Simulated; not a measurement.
# Al2O3: symmetry broken, then relaxed, part 2 of 2

The task, for Al2O3: break the symmetry and see whether a relaxation comes back and disturb the structure and relax it again.

DFT r2SCAN, scalar-relativistic, plane waves, PAW. Earlier steps stand in the parts before.

### 8 Relaxation of the disturbed structure

Input file input.yaml:

```yaml
crystal:
  lattice:
    - [2.3804976964, 1.3579202094, 4.4929191259]
    - [-2.3985843057, 1.3645728264, 4.5005734348]
    - [-0.0032819693, -2.8626883942, 4.5402368017]
  atoms:
    - { symbol: Al, position: [0.0002220514, -0.0039703594, -0.0031159034] }
    - { symbol: Al, position: [0.4973803628, 0.4986269945, 0.5012203086] }
    - { symbol: Al, position: [0.6998914471, 0.6890109913, 0.694825108] }
    - { symbol: Al, position: [0.3051350628, 0.3129114653, 0.3031003533] }
    - { symbol: O, position: [0.3879535689, 0.1105649514, 0.721799815] }
    - { symbol: O, position: [0.895473918, 0.2812032564, 0.602398198] }
    - { symbol: O, position: [0.2795712027, 0.6005345672, 0.8961032155] }
    - { symbol: O, position: [0.7200349651, 0.3947039612, 0.1060114846] }
    - { symbol: O, position: [0.1048269601, 0.7253736273, 0.4044982136] }
    - { symbol: O, position: [0.6095104611, 0.8910405447, 0.2731592069] }
basis:
  ecutwfc: 500
kpoints:
  mp_grid: { grid: [6, 6, 6] }
hamiltonian:
  xc: r2scan
scf:
  occupations: { method: gaussian, width: 0.05 }
output:
  forces: true
  stress: true
  eigenvalues: true
relax:
  adjacent_minimum: "off"
  f_tol: 0.01
  max_steps: 80
  cell: { stress_tol: 0.1 }
```

On the command line:

```sh
$ dft run input.yaml --threads 2 --pin off --max-ram 5120MiB --backend cpu --events-out ev --progress --plain --runs-dir out
```

Output:

```text
Warning: RAYON_NUM_THREADS=2 ignored (pool sized by the plan → 2); use --threads N
Engine: dft, x86_64-unknown-linux-gnu
Pseudopotentials: kind: paw
Pseudopotential: Al, paw, valence charge 3, recommended cutoff 500 eV (meta_gga), Al.paw
Pseudopotential: O, paw, valence charge 6, recommended cutoff 500 eV (meta_gga), O.paw
Functional definition: r2SCAN
  parameter k0 = 0.174
  parameter k1 = 0.065
  parameter a1 = 4.9479
  exchange = r2scan_x(k0 = k0, k1 = k1, a1 = a1)
  correlation = r2scan_c
Crystal: 10 atoms, lattice volume = 91.056 Å³
Basis set: ecut = 500 eV, 2305 PW (Γ), exchange–correlation on 160×160×160 points (64 copies of the dense FFT grid, shifted against one another)
Bands: 34, of which v1, the nominal top of the filled ones, is band 24 counted from 1 (23 counted from 0)
Symmetry: 1 space group operations
Space group: P1 (ITA 1), of the structure as read, at distance tolerance 4.5e-5 Å
k-points: 112 of 216 (time reversal used)
Non-local potential: Al, projectors of the file, l = 0: 2, l = 1: 2, l = 2: 1
Non-local potential: O, projectors of the file, l = 0: 2, l = 1: 2, l = 2: 1
PAW form: soft (Blöchl's): semilocal exchange-correlation on the pseudo side does not see the compensation charge
PAW frozen core: Al, regenerated for the run's functional (the file was generated under x = pbe(κ = 0.804, μ = 0.2195149727645171), c = pbe(β = 0.06672455060314922))
PAW frozen core: O, regenerated for the run's functional (the file was generated under x = pbe(κ = 0.804, μ = 0.2195149727645171), c = pbe(β = 0.06672455060314922))
PAW one-centre angular grid: Al, 302 points (default); XC on 160 Gauss nodes
PAW one-centre angular grid: O, 302 points (default); XC on 160 Gauss nodes
Initial density: superposition of atomic densities (neutral atoms: chi_scale 0, normalization atom), corrected by the library's trained network
Initial wavefunctions: pseudopotential atomic-orbital guess
Functional: x = r2scan, c = r2scan; τ floored in thin density (d = 2e-4 eV/Å³)
SCF iter   1: F=—  HF=-5589.178387 eV  |F-HF|=—  |Δ(HF+E_count)|=         —  Δρ=8.15e-3  dr2=6.02e-2  dr2_τ=6.03e-1  ethr=1.77e-3  ⟨swp⟩=8.3  Hψ=22495  notcnv=0  defer=72
preconditioner: auto → Resta (q_TF=auto, 2.452 Å⁻¹)  ε∞=3.1  [insulator: Δε(μ)=6.482 eV  Ē_g=18.473 eV  σ=0.050 eV  W_gap=1.00  n_scr=20 (ndim 8)  ℏωp=27.0 eV  f_vac=0.005  D(μ)=0.00/eV (n_scr^D=0)  ε∞_Penn≈3.1]
SCF iter   2: F=—  HF=-5589.704245 eV  |F-HF|=—  |Δ(HF+E_count)|=   5.26e-1  Δρ=5.81e-3  dr2=2.50e-2  dr2_τ=1.06e-3  ethr=1.26e-4  ⟨swp⟩=3.0  Hψ=8791  notcnv=0  defer=417
SCF iter   3: F=—  HF=-5589.700967 eV  |F-HF|=—  |Δ(HF+E_count)|=   3.28e-3  Δρ=2.02e-3  dr2=2.94e-3  dr2_τ=2.07e-4  ethr=5.21e-5  ⟨swp⟩=2.1  Hψ=6120  notcnv=0  defer=417
SCF iter   4: F=—  HF=-5589.700649 eV  |F-HF|=—  |Δ(HF+E_count)|=   3.18e-4  Δρ=6.72e-4  dr2=4.15e-4  dr2_τ=4.55e-5  ethr=6.13e-6  ⟨swp⟩=2.0  Hψ=6056  notcnv=0  defer=417
SCF iter   5: F=—  HF=-5589.700570 eV  |F-HF|=—  |Δ(HF+E_count)|=   7.93e-5  Δρ=2.44e-4  dr2=5.95e-5  dr2_τ=1.34e-6  ethr=8.66e-7  ⟨swp⟩=2.4  Hψ=6000  notcnv=0  defer=417
SCF iter   6: F=—  HF=-5589.700558 eV  |F-HF|=—  |Δ(HF+E_count)|=   1.19e-5  Δρ=7.52e-5  dr2=3.99e-6  dr2_τ=4.98e-7  ethr=1.24e-7  ⟨swp⟩=2.0  Hψ=5432  notcnv=0  defer=417
SCF iter   7: F=—  HF=-5589.700557 eV  |F-HF|=—  |Δ(HF+E_count)|=   9.43e-7  Δρ=1.40e-5  dr2=1.95e-7  dr2_τ=7.99e-9  ethr=8.31e-9  ⟨swp⟩=2.4  Hψ=5516  notcnv=0  defer=417
SCF iter   8: F=-5589.700557 eV  HF=-5589.700557 eV  |F-HF|=8.78e-9  |Δ(HF+E_count)|=   3.90e-8  Δρ=4.11e-6  dr2=1.49e-8  dr2_τ=9.88e-10  ethr=2.08e-10  ⟨swp⟩=12.4  Hψ=19124  notcnv=0
SCF 1 converged in 8 iterations: F = -5589.700557 eV  dr2 = 1.49e-8
relax step   1: F+E_penalty+E_count = -5589.70055668 eV  Δ(F+E_penalty+E_count) = +0.000e0 eV  max|allowed force component| = 7.039e-1 eV/Å  Δτ_max = 0.0000 Å  P = -4.294 GPa  Ω = 91.056 Å³  (8 SCF iters, dr2 threshold 1.00e-7 eV, accepted)
Crystal: 10 atoms, lattice volume = 90.296 Å³
Basis set: ecut = 500 eV, 2283 PW (Γ), exchange–correlation on 160×160×160 points (64 copies of the dense FFT grid, shifted against one another)
Initial density: handed on by an earlier stage of this run
Initial wavefunctions: those handed on with the density
iter 1 solved again at ethr=2.34e-5 eV; its pass at ethr=3.10e-3 eV (dr2=1.12e-2 eV) is discarded
SCF iter   1: F=—  HF=-5589.790857 eV  |F-HF|=—  |Δ(HF+E_count)|=         —  Δρ=4.04e-3  dr2=1.21e-2  dr2_τ=1.25e-1  ethr=2.34e-5  ⟨swp⟩=2.9  Hψ=21645  notcnv=0
preconditioner: auto → Resta (q_TF=auto, 2.456 Å⁻¹)  ε∞=3.1  [insulator: Δε(μ)=6.717 eV  Ē_g=18.522 eV  σ=0.050 eV  W_gap=1.00  n_scr=20 (ndim 8)  ℏωp=27.1 eV  f_vac=0.004  D(μ)=0.00/eV (n_scr^D=0)  ε∞_Penn≈3.1]
SCF iter   2: F=—  HF=-5589.793603 eV  |F-HF|=—  |Δ(HF+E_count)|=   2.75e-3  Δρ=2.13e-3  dr2=3.27e-3  dr2_τ=1.26e-4  ethr=2.34e-5  ⟨swp⟩=2.0  Hψ=7477  notcnv=0
SCF iter   3: F=—  HF=-5589.792966 eV  |F-HF|=—  |Δ(HF+E_count)|=   6.36e-4  Δρ=6.26e-4  dr2=2.36e-4  dr2_τ=6.01e-5  ethr=6.82e-6  ⟨swp⟩=2.0  Hψ=5670  notcnv=0
SCF iter   4: F=—  HF=-5589.792991 eV  |F-HF|=—  |Δ(HF+E_count)|=   2.43e-5  Δρ=2.27e-4  dr2=2.16e-5  dr2_τ=1.86e-6  ethr=4.92e-7  ⟨swp⟩=2.0  Hψ=5818  notcnv=0
SCF iter   5: F=—  HF=-5589.793006 eV  |F-HF|=—  |Δ(HF+E_count)|=   1.51e-5  Δρ=7.95e-5  dr2=3.85e-6  dr2_τ=7.71e-7  ethr=4.51e-8  ⟨swp⟩=2.0  Hψ=6247  notcnv=0
SCF iter   6: F=-5589.793005 eV  HF=-5589.793005 eV  |F-HF|=1.04e-7  |Δ(HF+E_count)|=   7.22e-7  Δρ=2.22e-5  dr2=2.46e-7  dr2_τ=4.19e-8  ethr=2.08e-9  ⟨swp⟩=8.4  Hψ=19298  notcnv=0
SCF 2 converged in 6 iterations: F = -5589.793005 eV  dr2 = 2.46e-7
relax step   2: F+E_penalty+E_count = -5589.79300511 eV  Δ(F+E_penalty+E_count) = -9.245e-2 eV  max|allowed force component| = 4.949e-1 eV/Å  Δτ_max = 0.0296 Å  P = -2.569 GPa  Ω = 90.296 Å³  energy of the carried Pulay correction = +3.490e-4 eV  (6 SCF iters, dr2 threshold 1.00e-6 eV, accepted)
Crystal: 10 atoms, lattice volume = 89.251 Å³
Basis set: ecut = 500 eV, 2243 PW (Γ), exchange–correlation on 160×160×160 points (64 copies of the dense FFT grid, shifted against one another)
iter 1 solved again at ethr=3.80e-5 eV; its pass at ethr=3.10e-3 eV (dr2=1.82e-2 eV) is discarded
SCF iter   1: F=—  HF=-5589.845947 eV  |F-HF|=—  |Δ(HF+E_count)|=         —  Δρ=4.72e-3  dr2=1.92e-2  dr2_τ=1.17e-1  ethr=3.80e-5  ⟨swp⟩=2.8  Hψ=21143  notcnv=0
preconditioner: auto → Resta (q_TF=auto, 2.460 Å⁻¹)  ε∞=3.1  [insulator: Δε(μ)=6.917 eV  Ē_g=18.699 eV  σ=0.050 eV  W_gap=1.00  n_scr=20 (ndim 8)  ℏωp=27.2 eV  f_vac=0.004  D(μ)=0.00/eV (n_scr^D=0)  ε∞_Penn≈3.1]
SCF iter   2: F=—  HF=-5589.841388 eV  |F-HF|=—  |Δ(HF+E_count)|=   4.56e-3  Δρ=2.50e-3  dr2=5.22e-3  dr2_τ=2.19e-4  ethr=3.80e-5  ⟨swp⟩=2.4  Hψ=6996  notcnv=0
SCF iter   3: F=—  HF=-5589.840170 eV  |F-HF|=—  |Δ(HF+E_count)|=   1.22e-3  Δρ=6.62e-4  dr2=2.30e-4  dr2_τ=6.44e-5  ethr=1.09e-5  ⟨swp⟩=2.0  Hψ=5794  notcnv=0
SCF iter   4: F=—  HF=-5589.840193 eV  |F-HF|=—  |Δ(HF+E_count)|=   2.25e-5  Δρ=2.35e-4  dr2=2.35e-5  dr2_τ=2.09e-6  ethr=4.79e-7  ⟨swp⟩=2.0  Hψ=6001  notcnv=0
SCF iter   5: F=—  HF=-5589.840205 eV  |F-HF|=—  |Δ(HF+E_count)|=   1.25e-5  Δρ=5.93e-5  dr2=2.53e-6  dr2_τ=4.17e-7  ethr=4.89e-8  ⟨swp⟩=2.0  Hψ=5845  notcnv=0
SCF iter   6: F=-5589.840205 eV  HF=-5589.840205 eV  |F-HF|=5.00e-8  |Δ(HF+E_count)|=   5.20e-7  Δρ=1.52e-5  dr2=1.42e-7  dr2_τ=1.59e-8  ethr=2.08e-9  ⟨swp⟩=8.2  Hψ=18418  notcnv=0
SCF 3 converged in 6 iterations: F = -5589.840205 eV  dr2 = 1.42e-7
relax step   3: F+E_penalty+E_count = -5589.84020472 eV  Δ(F+E_penalty+E_count) = -4.720e-2 eV  max|allowed force component| = 6.103e-2 eV/Å  Δτ_max = 0.0316 Å  P = -0.077 GPa  Ω = 89.251 Å³  energy of the carried Pulay correction = +8.333e-4 eV  (6 SCF iters, dr2 threshold 1.00e-6 eV, accepted)
Crystal: 10 atoms, lattice volume = 89.224 Å³
Basis set: ecut = 500 eV, 2237 PW (Γ), exchange–correlation on 160×160×160 points (64 copies of the dense FFT grid, shifted against one another)
iter 1 solved again at ethr=3.18e-7 eV; its pass at ethr=3.10e-3 eV (dr2=1.53e-4 eV) is discarded
SCF iter   1: F=—  HF=-5589.840657 eV  |F-HF|=—  |Δ(HF+E_count)|=         —  Δρ=4.26e-4  dr2=1.68e-4  dr2_τ=1.48e-3  ethr=3.18e-7  ⟨swp⟩=2.5  Hψ=17611  notcnv=0
preconditioner: auto → Resta (q_TF=auto, 2.460 Å⁻¹)  ε∞=3.1  [insulator: Δε(μ)=6.899 eV  Ē_g=18.676 eV  σ=0.050 eV  W_gap=1.00  n_scr=20 (ndim 8)  ℏωp=27.2 eV  f_vac=0.004  D(μ)=0.00/eV (n_scr^D=0)  ε∞_Penn≈3.1]
SCF iter   2: F=—  HF=-5589.840619 eV  |F-HF|=—  |Δ(HF+E_count)|=   3.80e-5  Δρ=2.26e-4  dr2=4.99e-5  dr2_τ=1.80e-6  ethr=3.18e-7  ⟨swp⟩=2.9  Hψ=7159  notcnv=0
SCF iter   3: F=—  HF=-5589.840610 eV  |F-HF|=—  |Δ(HF+E_count)|=   9.05e-6  Δρ=7.46e-5  dr2=3.50e-6  dr2_τ=8.14e-7  ethr=1.04e-7  ⟨swp⟩=2.0  Hψ=5775  notcnv=0
SCF iter   4: F=—  HF=-5589.840610 eV  |F-HF|=—  |Δ(HF+E_count)|=   2.10e-8  Δρ=2.41e-5  dr2=3.11e-7  dr2_τ=2.45e-8  ethr=7.29e-9  ⟨swp⟩=2.0  Hψ=5826  notcnv=0
SCF iter   5: F=-5589.840610 eV  HF=-5589.840610 eV  |F-HF|=2.68e-8  |Δ(HF+E_count)|=   1.49e-7  Δρ=8.95e-6  dr2=4.87e-8  dr2_τ=1.11e-8  ethr=4.85e-10  ⟨swp⟩=7.1  Hψ=17755  notcnv=0
SCF 4 converged in 5 iterations: F = -5589.840610 eV  dr2 = 4.87e-8
relax step   4: F+E_penalty+E_count = -5589.84061013 eV  Δ(F+E_penalty+E_count) = -4.054e-4 eV  max|allowed force component| = 1.017e-2 eV/Å  Δτ_max = 0.0067 Å  P = -0.020 GPa  Ω = 89.224 Å³  energy of the carried Pulay correction = +8.460e-4 eV  (5 SCF iters, dr2 threshold 2.33e-7 eV, accepted)
Crystal: 10 atoms, lattice volume = 89.223 Å³
iter 1 solved again at ethr=2.34e-8 eV; its pass at ethr=3.10e-3 eV (dr2=1.12e-5 eV) is discarded
SCF iter   1: F=—  HF=-5589.840641 eV  |F-HF|=—  |Δ(HF+E_count)|=         —  Δρ=1.00e-4  dr2=1.20e-5  dr2_τ=1.13e-4  ethr=2.34e-8  ⟨swp⟩=2.2  Hψ=16106  notcnv=0
preconditioner: auto → Resta (q_TF=auto, 2.460 Å⁻¹)  ε∞=3.1  [insulator: Δε(μ)=6.901 eV  Ē_g=18.677 eV  σ=0.050 eV  W_gap=1.00  n_scr=20 (ndim 8)  ℏωp=27.2 eV  f_vac=0.004  D(μ)=0.00/eV (n_scr^D=0)  ε∞_Penn≈3.1]
SCF iter   2: F=—  HF=-5589.840638 eV  |F-HF|=—  |Δ(HF+E_count)|=   2.58e-6  Δρ=5.64e-5  dr2=3.76e-6  dr2_τ=8.84e-8  ethr=2.34e-8  ⟨swp⟩=2.5  Hψ=6566  notcnv=0
SCF iter   3: F=—  HF=-5589.840636 eV  |F-HF|=—  |Δ(HF+E_count)|=   2.08e-6  Δρ=1.27e-5  dr2=7.31e-8  dr2_τ=1.54e-8  ethr=7.83e-9  ⟨swp⟩=2.0  Hψ=5822  notcnv=0
SCF iter   4: F=—  HF=-5589.840636 eV  |F-HF|=—  |Δ(HF+E_count)|=   2.99e-8  Δρ=4.32e-6  dr2=1.02e-8  dr2_τ=8.94e-10  ethr=1.35e-11  ⟨swp⟩=7.6  Hψ=18731  notcnv=0
SCF iter   5: F=-5589.840636 eV  HF=-5589.840636 eV  |F-HF|=1.26e-9  |Δ(HF+E_count)|=   5.55e-9  Δρ=1.68e-6  dr2=1.72e-9  dr2_τ=2.73e-10  ethr=1.35e-11  ⟨swp⟩=4.4  Hψ=12817  notcnv=0
SCF 5 converged in 5 iterations: F = -5589.840636 eV  dr2 = 1.72e-9
relax step   5: F+E_penalty+E_count = -5589.84063636 eV  Δ(F+E_penalty+E_count) = -2.624e-5 eV  max|allowed force component| = 7.017e-4 eV/Å  Δτ_max = 0.0009 Å  P = -0.001 GPa  Ω = 89.223 Å³  energy of the carried Pulay correction = +8.465e-4 eV  (5 SCF iters, dr2 threshold 6.46e-9 eV, accepted)
Initial wavefunctions: pseudopotential atomic-orbital guess (no wavefunctions were taken with the density)
iter 1 solved again at ethr=4.71e-8 eV; its pass at ethr=3.10e-3 eV (dr2=2.26e-5 eV) is discarded
SCF iter   1: F=—  HF=-5589.839641 eV  |F-HF|=—  |Δ(HF+E_count)|=         —  Δρ=1.00e-4  dr2=6.99e-7  dr2_τ=3.20e-6  ethr=4.71e-8  ⟨swp⟩=4.0  Hψ=32596  notcnv=0
preconditioner: auto → Resta (q_TF=auto, 2.460 Å⁻¹)  ε∞=3.1  [insulator: Δε(μ)=6.901 eV  Ē_g=18.678 eV  σ=0.050 eV  W_gap=1.00  n_scr=20 (ndim 8)  ℏωp=27.2 eV  f_vac=0.005  D(μ)=0.00/eV (n_scr^D=0)  ε∞_Penn≈3.1]
SCF iter   2: F=—  HF=-5589.839649 eV  |F-HF|=—  |Δ(HF+E_count)|=   7.47e-6  Δρ=5.14e-5  dr2=1.87e-7  dr2_τ=4.92e-7  ethr=1.46e-9  ⟨swp⟩=2.4  Hψ=6352  notcnv=0
SCF iter   3: F=—  HF=-5589.839651 eV  |F-HF|=—  |Δ(HF+E_count)|=   2.03e-6  Δρ=3.02e-6  dr2=4.18e-9  dr2_τ=1.19e-9  ethr=3.89e-10  ⟨swp⟩=2.0  Hψ=6457  notcnv=0
SCF iter   4: F=-5589.839651 eV  HF=-5589.839651 eV  |F-HF|=3.52e-10  |Δ(HF+E_count)|=  1.88e-10  Δρ=7.61e-7  dr2=1.35e-10  dr2_τ=7.29e-11  ethr=1.00e-12  ⟨swp⟩=8.0  Hψ=17257  notcnv=0
SCF 6 converged in 4 iterations: F = -5589.839651 eV  dr2 = 1.35e-10
relax step   6: F+E_penalty+E_count = -5589.83965100 eV  Δ(F+E_penalty+E_count) = +9.854e-4 eV  max|allowed force component| = 7.252e-4 eV/Å  Δτ_max = 0.0000 Å  P = +0.015 GPa  Ω = 89.223 Å³  stress off target by 2.29e-2 GPa  SCF on the basis re-selected at this cell (its energy is not comparable with the rows above)  (4 SCF iters)
basis re-selected at this cell: Δ(F+E_penalty+E_count) = +9.854e-4 eV, ΔP = +0.016 GPa vs the last step (what re-selecting the basis moved, of the pressure what is left beyond the Pulay correction that the steps carried, after the strain that the cell walked since its last selection, with what the two solves' SCF thresholds leave and, on support functions, any second-order correction that the steps lacked; it is no measure of the basis error at this ecutwfc). This SCF's stress stands 2.29e-2 GPa from its target on what of the cell is left free (relax.cell.stress_tol is 1.00e-1 GPa) and its largest allowed force component is 7.25e-4 eV/Å (relax.f_tol is 1.00e-2 eV/Å): within both
SCF converged after 4 iterations
Free energy (F): -5589.839651 eV
Harris-Foulkes:  -5589.839651 eV  (|F-HF|=3.52e-10)
Internal energy: -5589.839651 eV  (E = F + TS)
E sigma→0 (E₀):  -5589.839651 eV
Fermi energy:    9.973735 eV
--- Per-component energies (eV) ---
  E_band       = -0.845470
  E_kinetic    = 1192.031715
  E_local      = -2153.760714  (includes V_loc(G=0)·N_el)
  E_nonlocal   = 318.339952
  E_hartree    = 807.211874
  E_xc         = -601.133892
  E_vxc        = -778.973515  (∫ρ·V_xc dr)
  E_paw        = -2856.355206  (= ΣΔE_a)
  E_vpaw       = -240.442143  (= ΣTr[D̂ρ^β])
  E_aug_tail   = 0.006316  (compensation charges beyond the density's cutoff)
  E_vtau       = 47.529280  (kinetic-family band-sum trace: ∫τ·v_τ [+ j·A + Jᵃ·Aᵃ] dr)
  E_ewald      = -2295.747618
  E_core_change = -0.432078  (= ΣΔE_core)
  E_smearing   = -0.000000  (= −TS)
  E_closure    = -0.000000  (closes the sum)
  Σ components = -5589.839651   (vs F -5589.839651, Δ=0.00e0)
--- Forces (eV/Å), atoms counted from 1 ---
  atom   1  Al    -0.00002145    -0.00001606    -0.00024283
  atom   2  Al     0.00007783    -0.00008893     0.00044352
  atom   3  Al     0.00007279    -0.00008097    -0.00068711
  atom   4  Al    -0.00009872     0.00006324    -0.00043786
  atom   5  O     -0.00003813    -0.00018592     0.00009681
  atom   6  O      0.00010440    -0.00020590    -0.00000892
  atom   7  O     -0.00072520     0.00022681     0.00028602
  atom   8  O      0.00056013    -0.00010265     0.00005154
  atom   9  O     -0.00008707     0.00009437     0.00028161
  atom  10  O      0.00015536     0.00029595     0.00021607
  max |Σ_I F_I| component: 1.15e-6 eV/Å
--- Stress (GPa, compression-positive) ---
        0.008897      -0.001560      -0.000750
       -0.001589       0.020281      -0.004313
       -0.000801      -0.004310       0.015745
  P = ⅓ Tr σ = 0.0150 GPa (0.150 kbar)
--- Band table (eV; the first three rows and the last of 112) ---
  k-point 0: bands = ["-13.6091", "-11.2851", "-10.9557", "-10.9556", "-10.9433", "-10.9432", "-0.0961", "1.0186", "1.4160", "1.4161", "1.7121", "2.0223", "2.0223", "3.4605", "3.7216", "5.1050", "5.1050", "5.5216", "5.5218", "5.7281", "5.7282", "6.4888", "6.5083", "6.5083", "13.4242", "16.5066", "18.4982", "19.1863", "19.3024", "19.3033", "20.0808", "20.3444", "20.3448", "20.9143"]
  k-point 1: bands = ["-13.4738", "-11.3558", "-11.1573", "-11.1161", "-10.8609", "-10.8181", "-0.0163", "0.8271", "1.2138", "1.3613", "1.8655", "2.3716", "2.4680", "3.7960", "4.1450", "4.7184", "4.9030", "5.3432", "5.4595", "5.5554", "5.6110", "6.1914", "6.4600", "6.5110", "14.0286", "16.9188", "17.9309", "18.6685", "19.0274", "19.3868", "19.9119", "20.2499", "20.6717", "21.0701"]
  k-point 2: bands = ["-13.0944", "-11.8353", "-11.2541", "-11.1360", "-10.8584", "-10.7831", "0.1562", "0.4931", "1.4058", "1.5697", "1.9188", "2.8985", "3.3673", "4.0066", "4.1360", "4.2617", "4.7960", "4.8404", "5.2020", "5.4468", "5.6420", "5.8905", "6.3414", "6.4011", "15.3220", "17.1957", "17.4275", "17.8781", "18.6636", "19.2492", "19.5921", "19.8961", "20.3749", "20.7885"]
  k-point 111: bands = ["-13.2129", "-11.9017", "-11.0345", "-11.0343", "-10.8796", "-10.8796", "0.4985", "1.2192", "1.9803", "1.9803", "2.1318", "2.1319", "2.6564", "3.4664", "3.5497", "4.5110", "4.5736", "4.5739", "5.1075", "5.1076", "5.6944", "5.6946", "6.4580", "6.4582", "15.7521", "15.7547", "18.1928", "18.9620", "20.0648", "20.0653", "20.1017", "20.3475", "20.4501", "20.4504"]
--- Relaxed structure (5 steps of the walk, 5 accepted, 1 SCFs on fresh bases) ---
  F+E_penalty+E_count = -5589.83965100 eV   max|allowed force component| = 7.252e-4 eV/Å   (the final SCF, on the basis selected at the relaxed cell)
  cell:  # Å, volume = 89.2231 Å³
    - [2.4009678796541, 1.3862332193110762, 4.468313876296385]
    - [-2.4009004880657945, 1.386204547226046, 4.468286516412389]
    - [8.659573904418183e-6, -2.7721917330267685, 4.468222875423229]
  atoms:
    - { symbol: Al, position: [-3.3821475231298814e-7, -1.2771283622147866e-6, -1.2576725884999063e-6] }
    - { symbol: Al, position: [0.49999954989839895, 0.5000020922473735, 0.4999985184449522] }
    - { symbol: Al, position: [0.6932592881833776, 0.6932643379741534, 0.6932572874669197] }
    - { symbol: Al, position: [0.30674556993861607, 0.3067390540983629, 0.3067471591150642] }
    - { symbol: O, position: [0.3962630436071025, 0.10768122888204862, 0.7205913649775328] }
    - { symbol: O, position: [0.892324247778334, 0.27941115824843005, 0.6037267313244921] }
    - { symbol: O, position: [0.27941913784801664, 0.6037198353967228, 0.8923181471882247] }
    - { symbol: O, position: [0.7205799761131798, 0.3962745503752205, 0.10768428682212838] }
    - { symbol: O, position: [0.10767695968346536, 0.7205892980736458, 0.3962692252673091] }
    - { symbol: O, position: [0.6037325651642627, 0.8923197217324046, 0.2794085371659669] }
```

Run time: 4.2 min. Hardware: 2 threads of Intel Xeon Platinum 8259CL at 2.50GHz (Skylake/Cascade Lake), shared host; peak memory 0.85 GiB.

Step by step:

| step | energy from step 1 (eV/cell) | largest force component (eV/Å) | pressure (GPa) | volume (Å³) |
| --- | --- | --- | --- | --- |
| 1 | 0.0000 | 0.7039 | -4.29 | 91.06 |
| 2 | -0.0924 | 0.4949 | -2.57 | 90.30 |
| 3 | -0.1396 | 0.0610 | -0.08 | 89.25 |
| 4 | -0.1401 | 0.0102 | -0.02 | 89.22 |
| 5 | -0.1401 | 0.0007 | 0.00 | 89.22 |
| 6 | -0.1391 | 0.0007 | 0.01 | 89.22 |

Step 1 is the start. Step 6 repeats the geometry before it on a plane-wave basis chosen anew for that cell, so its energy need not be comparable with the rows above.

|  | before | after | change |
| --- | --- | --- | --- |
| a (Å) | 5.263 | 5.259 | -0.1 % |
| b (Å) | 5.279 | 5.258 | -0.4 % |
| c (Å) | 5.367 | 5.258 | -2.0 % |
| α (°) | 54.30 | 54.33 | +0.1 % |
| β (°) | 54.25 | 54.33 | +0.2 % |
| γ (°) | 53.92 | 54.33 | +0.8 % |
| volume (Å³/atom) | 9.11 | 8.92 | -2.0 % |
| shortest distance (Å) | 1.805 | 1.828 | +1.3 % |
| space group (0.01 Å) | P1 | R-3 | changed |

### 9 What came out

What follows sums up all 2 parts. Changes of volume or cell count from the first structure of part 1.

```
                                                                         quantity                                  value
                  cost of the disturbance (symmetry broken, then relaxed, step 3)                         216.9 meV/atom
end of the relaxation, from the reference (symmetry broken, then relaxed, step 3)                          +0.0 meV/atom
                        final space group (symmetry broken, then relaxed, step 3)  R-3 (tolerance 0.05 Å; reference R-3)
                  cost of the disturbance (symmetry broken, then relaxed, step 6)                          13.9 meV/atom
end of the relaxation, from the reference (symmetry broken, then relaxed, step 6)                          +0.0 meV/atom
                        final space group (symmetry broken, then relaxed, step 6)  R-3 (tolerance 0.05 Å; reference R-3)
                            volume change (symmetry broken, then relaxed, step 6)                                -0.01 %
```

Symmetry broken, then relaxed, step 3: it comes back to the reference (within 1.5 meV/atom), so the structure resists this disturbance. Symmetry broken, then relaxed, step 6: the relaxation returns to the undisturbed structure, within 1.5 meV/atom: a sign of a true local minimum against this disturbance.
